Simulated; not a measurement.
# Y2C: response to strain

Y2C is deformed so: zz strain of -1 %. What stress and forces result, by LAPW, PAW and all-electron datasets made for the crystal?

Method: DFT PBEsol, scalar-relativistic.

**1. The starting structure**

It takes space group R-3m (No. 166, trigonal). Conventional cell: a = 3.625 Å, b = 3.625 Å, c = 17.964 Å, α = 90.00°, β = 90.00°, γ = 120.00°. Around Y (site symmetry 3m) lie 3 C at 2.49 Å. C (site symmetry -3m) has 6 Y at 2.49 Å in its first shell of neighbours.

Structure file:

```cif
data_structure
_symmetry_space_group_name_H-M 'P 1'
_symmetry_Int_Tables_number 1
_cell_length_a 6.3432
_cell_length_b 6.3432
_cell_length_c 6.3432
_cell_angle_alpha 33.205
_cell_angle_beta 33.205
_cell_angle_gamma 33.205
_cell_volume 68.14
loop_
_atom_site_label
_atom_site_type_symbol
_atom_site_fract_x
_atom_site_fract_y
_atom_site_fract_z
_atom_site_occupancy
Y1 Y 0.25793 0.25793 0.25793 1
Y2 Y 0.74207 0.74207 0.74207 1
C1 C 0.00000 0.00000 0.00000 1
```

Atoms are numbered in the order of the input: Y1, Y2, C3.

**2. After the deformation**

Space group R-3m before, R-3m after.

**3. Full-potential LAPW**

input.yaml reads:

```yaml
crystal:
  lattice:
    - [1.8124192369, 1.0464007343, 5.92812]
    - [-1.8124192369, 1.0464007343, 5.92812]
    - [0.0, -2.0928014686, 5.92812]
  atoms:
    - { symbol: "Y", position: [0.25793, 0.25793, 0.25793] }
    - { symbol: "Y", position: [0.74207, 0.74207, 0.74207] }
    - { symbol: C, position: [0.0, 0.0, 0.0] }
kpoints:
  mp_grid: { grid: [11, 11, 11] }
  band_path:
    path:
      - [0.0, 0.0, 0.0]
      - [0.5, 0.5, 0.5]
      - [0.8125616908, 0.1874383092, 0.5]
      - [0.5, -0.1874383092, 0.1874383092]
      - [0.5, 0.0, 0.0]
      - [0.0, 0.0, 0.0]
      - [0.3437191546, -0.3437191546, 0.0]
      - [0.6562808454, 0.0, 0.3437191546]
      - [0.5, 0.0, 0.5]
    npoints: 5
scf:
  occupations: { method: fermi_dirac, width: 0.05 }
hamiltonian:
  xc: pbesol
  pseudopotentials: { kind: all_electron, lapw: { basis_error: 0.001 } }
output:
  forces: true
  stress: true
  eigenvalues: true
```

The run is started by

```console
$ dft run input.yaml --threads 1 --pin off --max-ram 4096MiB --backend cpu --events-out ev --progress --plain --runs-dir out
```

Log (excerpt; [...] marks lines left out):

```text
LAPW: plane waves up to 7.667 Å⁻¹, error target 1.0e-3 eV per atom; small_component_spin mean_spin; C in spheres of 1.122 Å, 6 of its electrons in bands, Dirac shells []; Y in spheres of 1.364 Å, 29 of its electrons in bands, Dirac shells []
[...]
Pseudopotentials: kind: all_electron
Pseudopotential: Y, LAPW, valence charge 29, Koelling and Harmon's equation, gaussian nucleus
Pseudopotential: C, LAPW, valence charge 6, Koelling and Harmon's equation, gaussian nucleus
Functional definition: PBEsol
[...]
Crystal: 3 atoms, lattice volume = 67.457 Å³
Basis set: ecut = 223.9549425316138 eV, 525 PW (Γ), FFT grids on a1−a3, a2−a3, a3, exchange–correlation at level 2
Bands: 39, of which v1, the nominal top of the filled ones, is band 32 counted from 1 (31 counted from 0)
Symmetry: 12 space group operations
Space group: R-3m (ITA 166), of the structure as read, at distance tolerance 4.1e-5 Å
k-points: 146 of 1331
[...]
SCF iter   1: F=—  HF=-185169.147502 eV  |F-HF|=—  |Δ(HF+E_count)|=         —  Δρ=8.43e-2  dr2=1.56e1  ethr=2.44e-2  ⟨swp⟩=2.0  Hψ=32201  notcnv=0
[...]
the basis was enlarged: its passes take 698.7 KiB over the memory plan, 1 of 1 planned eigensolver slots
[...]
SCF iter  11: F=-185165.050341 eV  HF=-185165.050341 eV  |F-HF|=1.27e-8  |Δ(HF+E_count)|=   1.47e-8  Δρ=3.53e-6  dr2=1.55e-8  ethr=3.26e-10  ⟨swp⟩=2.0  Hψ=17601  notcnv=0
[...]
NSCF: frozen V_eff on 41 k-points
SCF converged after 11 iterations
Free energy (F): -185165.050341 eV
[...]
E sigma→0 (E₀):  -185165.037109 eV
Entropy (-TS):   -0.026464 eV (-8.821 meV/atom)
Fermi energy:    11.119675 eV
[...]
--- Forces (eV/Å), atoms counted from 1 ---
  atom   1  Y      0.00000000     0.00000000     0.39630746
  atom   2  Y      0.00000000    -0.00000000    -0.39630746
  atom   3  C      0.00000000     0.00000000    -0.00000000
[...]
--- Stress (GPa, compression-positive) ---
       -3.178048       0.000000       0.000000
        0.000000      -3.178048      -0.000000
        0.000000      -0.000000       0.287820
  P = ⅓ Tr σ = -2.0228 GPa (-20.228 kbar)
--- Band table (eV; the first three rows and the last of 146) ---
[...]
```

It took 81 s on 1 thread of Arm Neoverse V2, shared host; peak memory 0.68 GiB.

Read from it: pressure -2.02 GPa; no gap; largest force 0.396 eV/Å.

**4. PAW on the default files**

input.yaml reads:

```yaml
crystal:
  lattice:
    - [1.8124192369, 1.0464007343, 5.92812]
    - [-1.8124192369, 1.0464007343, 5.92812]
    - [0.0, -2.0928014686, 5.92812]
  atoms:
    - { symbol: "Y", position: [0.25793, 0.25793, 0.25793] }
    - { symbol: "Y", position: [0.74207, 0.74207, 0.74207] }
    - { symbol: C, position: [0.0, 0.0, 0.0] }
kpoints:
  mp_grid: { grid: [11, 11, 11] }
scf:
  occupations: { method: fermi_dirac, width: 0.05 }
hamiltonian:
  xc: pbesol
  pseudopotentials: { kind: paw }
output:
  forces: true
  stress: true
  eigenvalues: true
  efg: { contact_densities: true }
```

The run is started by

```console
$ dft run input.yaml --threads 1 --pin off --max-ram 4096MiB --backend cpu --events-out ev --progress --plain --runs-dir out
```

Log:

```text
basis.fft_grid_basis auto: the FFT boxes are laid along the combinations [[1, 0, -1], [0, 1, -1], [0, 0, 1]] of the cell's own vectors, 3.625, 3.625 and 6.287 Å long. The dense box has 25×25×45 points. Along the cell's own vectors, as sized, it would have 45×45×45, 3.24 times as many. Of the 12 symmetry operations that the crystal satisfies within crystal.symmetry.tolerance (time reversal apart; of a slab, those that keep its plane) the dense box along the cell's own vectors carries 12, and the one as laid loses 8 of those. basis.fft_grid_basis: typed keeps the cell's own vectors: state it where this run's energies or levels are differenced outside the engine with another run's, or held beside a run that keeps those vectors.
Y: output.efg is read without spin–orbit coupling, which moves field gradients at and beside such atoms by some per cent and up to a factor of two; PAW files take it under magnetization.noncollinear and magnetization.spin_orbit
Engine: dft
Pseudopotentials: kind: paw
Pseudopotential: Y, paw, valence charge 11, recommended cutoff 420 eV (normal)
Pseudopotential: C, paw, valence charge 4, recommended cutoff 420 eV (normal)
[... 1 set-up line as earlier in the session ...]
  exchange = pbesol_x
  correlation = pbesol_c
Crystal: 3 atoms, lattice volume = 67.457 Å³
Basis set: ecut = 420 eV, 1297 PW (Γ), FFT grids on a1−a3, a2−a3, a3, exchange–correlation on 50×50×90 points (8 copies of the dense FFT grid, shifted against one another)
Bands: 17, of which v1, the nominal top of the filled ones, is band 13 counted from 1 (12 counted from 0)
[... 2 set-up lines as earlier in the session ...]
k-points: 146 of 1331
Non-local potential: Y, projectors of the file, l = 0: 3, l = 1: 2, l = 2: 2, l = 3: 1
Non-local potential: C, projectors of the file, l = 0: 2, l = 1: 2, l = 2: 1
PAW form: soft (Blöchl's): semilocal exchange-correlation on the pseudo side does not see the compensation charge
PAW frozen core: Y, regenerated for the run's functional, and the local potential with it (the file was generated under x = pbe(κ = 0.804, μ = 0.2195149727645171), c = pbe(β = 0.06672455060314922))
PAW frozen core: C, regenerated for the run's functional, and the local potential with it (the file was generated under x = pbe(κ = 0.804, μ = 0.2195149727645171), c = pbe(β = 0.06672455060314922))
PAW one-centre angular grid: Y, 590 points (default); XC on 64 Gauss nodes
PAW one-centre angular grid: C, 110 points (default); XC on 64 Gauss nodes
Initial density: superposition of atomic densities (neutral atoms: chi_scale 0, normalization atom), corrected by the library's trained network
Initial wavefunctions: pseudopotential atomic-orbital guess
Functional: x = pbesol(κ = 0.804, μ = 0.12345679012345678), c = pbesol(β = 0.046)
SCF iter   1: F=—  HF=-7837.800758 eV  |F-HF|=—  |Δ(HF+E_count)|=         —  Δρ=6.82e-3  dr2=4.73e-2  ethr=1.77e-3  ⟨swp⟩=4.8  Hψ=11175  notcnv=0
preconditioner: auto → Kerker (q_TF=auto, 2.327 Å⁻¹)  [metal: Δε(μ)=0.005 eV  Ē_g=4.938 eV  σ=0.050 eV  W_gap=0.02  n_scr=16 (ndim 8)  ℏωp=14.3 eV  f_vac=0.000  D(μ)=3.47/eV (n_scr^D=28)]
SCF iter   2: F=—  HF=-7837.790058 eV  |F-HF|=—  |Δ(HF+E_count)|=   1.07e-2  Δρ=1.39e-3  dr2=1.06e-3  ethr=1.82e-4  ⟨swp⟩=1.9  Hψ=4303  notcnv=0
SCF iter   3: F=—  HF=-7837.790204 eV  |F-HF|=—  |Δ(HF+E_count)|=   1.46e-4  Δρ=7.40e-4  dr2=3.35e-4  ethr=4.09e-6  ⟨swp⟩=2.0  Hψ=2923  notcnv=0
SCF iter   4: F=—  HF=-7837.790247 eV  |F-HF|=—  |Δ(HF+E_count)|=   4.28e-5  Δρ=1.08e-4  dr2=1.04e-5  ethr=1.29e-6  ⟨swp⟩=2.8  Hψ=4175  notcnv=0
SCF iter   5: F=—  HF=-7837.790246 eV  |F-HF|=—  |Δ(HF+E_count)|=   5.39e-7  Δρ=2.38e-5  dr2=7.45e-7  ethr=3.99e-8  ⟨swp⟩=2.2  Hψ=3431  notcnv=0
SCF iter   6: F=-7837.790246 eV  HF=-7837.790246 eV  |F-HF|=1.21e-8  |Δ(HF+E_count)|=   8.91e-8  Δρ=7.65e-6  dr2=4.12e-8  ethr=3.85e-10  ⟨swp⟩=5.0  Hψ=10884  notcnv=0
SCF 1 converged in 6 iterations: F = -7837.790246 eV  dr2 = 4.12e-8
SCF converged after 6 iterations
Free energy (F): -7837.790246 eV
Harris-Foulkes:  -7837.790246 eV  (|F-HF|=1.21e-8)
Internal energy: -7837.763779 eV  (E = F + TS)
E sigma→0 (E₀):  -7837.777013 eV
Entropy (-TS):   -0.026467 eV (-8.822 meV/atom)
Fermi energy:    9.670622 eV
--- Per-component energies (eV) ---
  E_band       = -207.629569
  E_kinetic    = 697.001531
  E_local      = -1371.488012  (includes V_loc(G=0)·N_el)
  E_nonlocal   = 129.301591
  E_hartree    = 454.434930
  E_xc         = -391.594761
  E_vxc        = -456.282536  (∫ρ·V_xc dr)
  E_paw        = -5641.434059  (= ΣΔE_a)
  E_vpaw       = -115.031343  (= ΣTr[D̂ρ^β])
  E_aug_tail   = 0.000011  (compensation charges beyond the density's cutoff)
  E_ewald      = -1714.303656
  E_core_change = 0.318646  (= ΣΔE_core)
  E_smearing   = -0.026467  (= −TS)
  E_closure    = -0.000000  (closes the sum)
  Σ components = -7837.790246   (vs F -7837.790246, Δ=0.00e0)
--- Forces (eV/Å), atoms counted from 1 ---
  atom   1  Y      0.00000000     0.00000000     0.39748114
  atom   2  Y      0.00000000    -0.00000000    -0.39748114
  atom   3  C      0.00000000     0.00000000     0.00000000
  max |Σ_I F_I| component: 5.55e-17 eV/Å
--- Stress (GPa, compression-positive) ---
       -3.186538       0.000000       0.000000
        0.000000      -3.186538      -0.000000
        0.000000      -0.000000       0.276176
  P = ⅓ Tr σ = -2.0323 GPa (-20.323 kbar)
--- PAW observables at the nuclei: V_zz in 10²¹ V/m², potentials from the cell's mean, atoms counted from 1 ---
  atom   1  Y  V_zz =    -1.325361   η = 0.0000   by run symmetry: allowed
            electrostatic potential = -5715.719215 V   contact ρ = 443156.511158 e/Å³
  atom   2  Y  V_zz =    -1.325361   η = 0.0000   by run symmetry: allowed
            electrostatic potential = -5715.719215 V   contact ρ = 443156.511158 e/Å³
  atom   3  C  V_zz =    +0.704564   η = 0.0000   by run symmetry: allowed
            electrostatic potential = -418.146279 V   contact ρ = 862.722759 e/Å³
--- Band table (eV; the first three rows and the last of 146) ---
  k-point 0: bands = ["-32.1636", "-32.0834", "-12.5796", "-12.0291", "-12.0291", "-11.9484", "-11.9484", "-11.9189", "0.5689", "6.3679", "7.8395", "8.3807", "8.3807", "11.7714", "11.7714", "12.0513", "13.6778"]
  k-point 1: bands = ["-32.1587", "-32.0816", "-12.5640", "-12.0697", "-12.0394", "-11.9848", "-11.9548", "-11.9219", "0.6412", "6.5166", "7.5024", "8.4171", "8.6965", "11.5020", "11.8742", "12.1233", "12.8334"]
  k-point 2: bands = ["-32.1454", "-32.0772", "-12.5224", "-12.1730", "-12.0768", "-12.0666", "-11.9722", "-11.9376", "0.8210", "6.9224", "7.1328", "8.4976", "8.9744", "10.9211", "11.9603", "12.1606", "12.3497"]
  k-point 145: bands = ["-32.1461", "-32.0945", "-12.4309", "-12.1166", "-12.0295", "-12.0244", "-11.9834", "-11.9651", "0.7713", "5.9174", "8.2469", "8.4807", "9.1712", "10.8190", "11.5550", "12.1946", "12.9387"]
```

Run time: 8.3 s. Hardware: 1 thread of Arm Neoverse V2, shared host; peak memory 0.45 GiB.

Result: pressure -2.03 GPa; no gap; largest force 0.397 eV/Å; Vzz Y1 -1.33 (η = 0.00), C3 0.70 (η = 0.00) (10²¹ V/m²).

**5. All-electron PAW on datasets made for the crystal**

Edit input.yaml of step 4 so:

```diff
@@ -15,3 +15,3 @@
   xc: pbesol
-  pseudopotentials: { kind: paw }
+  pseudopotentials: { kind: all_electron, datasets: crystal }
 output:
```

The run is started by

```console
$ dft run input.yaml --threads 1 --pin off --max-ram 4096MiB --backend cpu --events-out ev --progress --plain --runs-dir out
```

Log (excerpt; [...] marks lines left out):

```text
[...]
band count auto-derived: 25 (N_el = 26.0; filled up to band 13; 17 by the electrons, moments and atoms)
Y: output.efg is read without spin–orbit coupling, which moves field gradients at and beside such atoms by some per cent and up to a factor of two; PAW files take it under magnetization.noncollinear and magnetization.spin_orbit
[...]
[... 1 set-up line as earlier in the session ...]
Pseudopotential: Y, paw, valence charge 11, recommended cutoff 220 eV (normal), Koelling and Harmon's equation, gaussian nucleus
Pseudopotential: C, paw, valence charge 4, recommended cutoff 220 eV (normal), Koelling and Harmon's equation, gaussian nucleus
[... 1 set-up line as earlier in the session ...]
[...]
Crystal: 3 atoms, lattice volume = 67.457 Å³
Basis set: ecut = 220 eV, 501 PW (Γ), FFT grids on a1−a3, a2−a3, a3, exchange–correlation on 36×36×64 points (8 copies of the dense FFT grid, shifted against one another)
[...]
  atom   2  Y      0.00000000    -0.00000000    -0.39636188
  atom   3  C     -0.00000000     0.00000000    -0.00000000
[...]
--- Stress (GPa, compression-positive) ---
       -3.180162       0.000000       0.000000
        0.000000      -3.180162      -0.000000
        0.000000      -0.000000       0.285970
  P = ⅓ Tr σ = -2.0248 GPa (-20.248 kbar)
--- PAW observables at the nuclei: V_zz in 10²¹ V/m², potentials from the cell's mean, atoms counted from 1 ---
  atom   1  Y  V_zz =    -1.311638   η = 0.0000   by run symmetry: allowed
            electrostatic potential = -5713.773180 V   contact ρ = 443221.323290 e/Å³
  atom   2  Y  V_zz =    -1.311638   η = 0.0000   by run symmetry: allowed
            electrostatic potential = -5713.773180 V   contact ρ = 443221.323290 e/Å³
  atom   3  C  V_zz =    +0.705191   η = 0.0000   by run symmetry: allowed
            electrostatic potential = -417.423551 V   contact ρ = 862.868380 e/Å³
--- Band table (eV; the first three rows and the last of 146) ---
[... band rows left out ...]
[...]
```

Run time: 29 s. Hardware: 1 thread of Arm Neoverse V2, shared host; peak memory 0.73 GiB.

In short: pressure -2.02 GPa; no gap; largest force 0.396 eV/Å; Vzz Y1 -1.31 (η = 0.00), C3 0.71 (η = 0.00) (10²¹ V/m²).

**6. Side by side**

Stress (GPa, compression positive):

```
          method     xx     yy    zz    yz    xz    xy
            LAPW  -3.18  -3.18  0.29  0.00  0.00  0.00
             PAW  -3.19  -3.19  0.28  0.00  0.00  0.00
crystal datasets  -3.18  -3.18  0.29  0.00  0.00  0.00
```

Forces (eV/Å):

```
atom  LAPW x  LAPW y  LAPW z  PAW x  PAW y   PAW z  crystal datasets x  crystal datasets y  crystal datasets z
  Y1   0.000   0.000   0.396  0.000  0.000   0.397               0.000               0.000               0.396
  Y2   0.000   0.000  -0.396  0.000  0.000  -0.397               0.000               0.000              -0.396
  C3   0.000   0.000   0.000  0.000  0.000   0.000               0.000               0.000               0.000
```

| method | pressure (GPa) | largest force (eV/Å) | Vzz Y1 (10²¹ V/m²) | Vzz C3 (10²¹ V/m²) | SCF cycles, by the record's count |
| --- | --- | --- | --- | --- | --- |
| LAPW | -2.02 | 0.396 | – | – | 11 |
| PAW | -2.03 | 0.397 | -1.33 | 0.70 | 6 |
| crystal datasets | -2.02 | 0.396 | -1.31 | 0.71 | 9 |

**7. What came out**

| quantity | value |
| --- | --- |
| pressure | LAPW -2.02, PAW -2.03, crystal datasets -2.02 GPa |
| largest shear or deviatoric stress (LAPW) | 2.31 GPa |

In words: The largest part of the stress beyond the pressure is 2.31 GPa in size, in the zz component; the atoms are carried along and not relaxed. No run of the undeformed cell stands beside it, so pressure and stress hold what the given cell had before the change, as far as its symmetry allows. PAW: stress within 0.02 GPa of LAPW, forces within 2 meV/Å. Crystal datasets: stress within 0.01 GPa of LAPW, forces within 1 meV/Å.
